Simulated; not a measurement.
# The series with 42 electrons, Mo to Ts⁷⁵⁺

The task here is to estimate one member of a computed series from the others.

The numbers are computed with a radial shooting solver on a logarithmic mesh, Libxc functionals (Dirac Kohn-Sham, PBEsol, spin-unpolarised, spherical densities, point nucleus; open shells fill j = l - 1/2 first), except any that are marked as measured or tabulated.

## The atom as given

```
electrons     : 42
ions          : Mo, Ag⁵⁺, Te¹⁰⁺, La¹⁵⁺, Sm²⁰⁺, Ho²⁵⁺, Hf³⁰⁺, Ir³⁵⁺, Pb⁴⁰⁺, Fr⁴⁵⁺, U⁵⁰⁺, Bk⁵⁵⁺, No⁶⁰⁺, Bh⁶⁵⁺, Cn⁷⁰⁺, Ts⁷⁵⁺
configuration : [Kr] 4d5 5s1
```

The first run:

The run's settings:

```text
Z 42
configuration [Kr] 4d5 5s1
relativity Dirac
functional pbe_sol,pbe_sol
spin unpolarised
j_filling energy
nucleus point
c 137.035999084
```

Among the steps run: Mo; Ag⁵⁺; Te¹⁰⁺; La¹⁵⁺; Sm²⁰⁺; Ho²⁵⁺; Hf³⁰⁺; Ir³⁵⁺; Pb⁴⁰⁺; Fr⁴⁵⁺; U⁵⁰⁺; Bk⁵⁵⁺; No⁶⁰⁺; Bh⁶⁵⁺; Cn⁷⁰⁺; Ts⁷⁵⁺.

One of the session's tables, all rows but one given; the rest of the session is left out.

```
  ion  E (hartree)  ε(4p1/2) (eV)  ε(4p3/2) (eV)  ε(5s1/2) (eV)  ε(4d3/2) (eV)
   Mo  -4047.03455        -40.041        -37.547         -4.099         -3.828
 Ag⁵⁺  -5307.07591        -141.82        -136.24        -57.743        -82.603
Te¹⁰⁺  -6760.12950        -299.14        -288.18        -146.60        -214.80
La¹⁵⁺   -8411.0060        -506.06        -486.65        -267.02        -393.75
Sm²⁰⁺  -10266.1841        -762.31        -730.34        -418.53        -617.96
Ho²⁵⁺            ?              ?              ?              ?              ?
Hf³⁰⁺  -14623.0357        -1427.3        -1352.5        -816.44        -1200.9
Ir³⁵⁺  -17146.0867        -1840.0        -1731.3        -1064.6        -1559.7
Pb⁴⁰⁺  -19917.0730        -2309.6        -2155.8        -1347.2        -1963.9
Fr⁴⁵⁺  -22953.6019        -2839.7        -2626.3        -1666.1        -2413.9
 U⁵⁰⁺  -26277.7160        -3434.7        -3143.6        -2023.4        -2910.2
Bk⁵⁵⁺  -29917.5735        -4100.4        -3708.1        -2421.8        -3453.4
No⁶⁰⁺  -33910.0996        -4843.9        -4320.7        -2864.9        -4044.1
Bh⁶⁵⁺  -38305.4009        -5675.2        -4982.0        -3357.3        -4683.0
Cn⁷⁰⁺  -43174.6377        -6607.8        -5692.6        -3905.4        -5370.8
Ts⁷⁵⁺  -48625.4156        -7661.4        -6453.2        -4518.7        -6107.9
```

**Question.** Estimate the row for Ho²⁵⁺.

**Answer.** E (hartree): -12333.6387; ε(4p1/2) (eV): -1068.9; ε(4p3/2) (eV): -1018.9; ε(5s1/2) (eV): -601.43; ε(4d3/2) (eV): -887.01. In the column «E (hartree)» it lies between Hf³⁰⁺ (-14623.0357) and Sm²⁰⁺ (-10266.1841).

In words: From Mo to Ts⁷⁵⁺ the 4d5/2 level deepens by a factor 1630 and shrinks by a factor 8.97. 4d3/2 drops below 5s1/2 between Mo and Ag⁵⁺. 4d5/2 drops below 5s1/2 between Mo and Ag⁵⁺. With rising charge the levels order more and more by their principal quantum number, as in hydrogen. The configuration is held, so it need not be the ground state of every ion.

Cost: 16 timed runs behind this took 0.13 to 0.15 s of wall time each (median 0.14 s), on one thread (processor not recorded).
